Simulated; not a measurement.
Runs of the program on MoRh. Symmetry: P-6m2, No. 187, hexagonal system. Conventional cell: a = 2.795 Å, b = 2.795 Å, c = 4.437 Å, α = 90.00°, β = 90.00°, γ = 120.00°. Rh (site symmetry -6m2) has 6 Mo at 2.74 Å and 6 Rh at 2.80 Å as nearest neighbours. Around Mo (site symmetry -6m2) lie 6 Rh at 2.74 Å and 6 Mo at 2.80 Å. The cell comes from a database or a generator and needn't be the stable form of this composition.

| task | level | potentials or basis | cell | k mesh | cutoff (eV) | points for each segment of the path | mesh quality | gap on the mesh (eV) | pressure (GPa) | V0 of scaled cells (Å³/atom) | relaxed volume (Å³/atom) | B0 (GPa) |
| --- | --- | --- | --- | --- | --- | --- | --- | --- | --- | --- | --- | --- |
| relaxation of cell and atoms | LDA | built-in PAW | relaxed | 11 × 11 × 6 | 420 | - | not flagged | none | 0.0 | - | (a) | - |
| relaxation of cell and atoms | r2SCAN | built-in PAW | relaxed | 11 × 11 × 6 | 500 | - | not flagged | none | 0.0 | - | 14.53 | - |
| band structure | PBEsol | built-in PAW | as given | 11 × 11 × 6 | 420 | 14 | not flagged | none | -12.6 | - | - | - |
| equation of state | HSE06 | built-in PAW | as given | 6 × 6 × 4 | 420 | - | coarse | - | - | 14.27 | - | 297 |
| band structure | PBEsol | built-in PAW earlier set | as given | 11 × 11 × 6 | 540 | 14 | not flagged | none | (b) | - | - | - |
| equation of state | r2SCAN | built-in PAW | as given | 11 × 11 × 6 | 500 | - | not flagged | - | - | 14.53 | - | 281 |
| relaxation of cell and atoms | BLYP | built-in PAW | relaxed | 11 × 11 × 6 | 420 | - | not flagged | none | 0.0 | - | 15.48 | - |
| equation of state | PBE0 | built-in PAW | as given | 6 × 6 × 4 | 420 | - | coarse | - | - | 14.27 | - | 302 |

Alike in all rows: no spin polarisation; smearing fermi-dirac 0.05 eV.

Problem. Fill in the values left out.

Solution. (a) 14.03; (b) -12.5.

Caveats: some runs use coarse meshes; the PAW data sets come from PBE, with cores solved anew for the run's functional, which leaves a small shift of forces and pressure; the plane-wave basis is chosen anew once the cell has moved, so the energies of steps on either side of that aren't comparable (some runs); the cell was scaled at fixed shape and fractional positions, which overstates the stiffness of a crystal with free parameters, most of all of layers and chains (some runs); the potentials were made for another functional, which shifts forces and pressure (some runs).

A k mesh can miss the band edges, and the runs leave out spin-orbit coupling on Mo, Rh.

A gap of «none» marks a metal or a gap under the smearing width.

Not every run made on this cell is shown here.

Wall times with 2 atoms in the input: PBEsol band structure (2 runs), 9.6 to 14 s each; BLYP cell relaxation, 12 s; LDA cell relaxation, 13 s; r2SCAN cell relaxation, 28 s; r2SCAN equation of state, 49 s; HSE06 equation of state, 1.8 min; PBE0 equation of state, 3.8 min. They ran on 2 threads of various AMD EPYC, Arm Neoverse and Intel Xeon processors. This isn't a like-for-like benchmark. The hosts were shared with other jobs. The program was a development build.
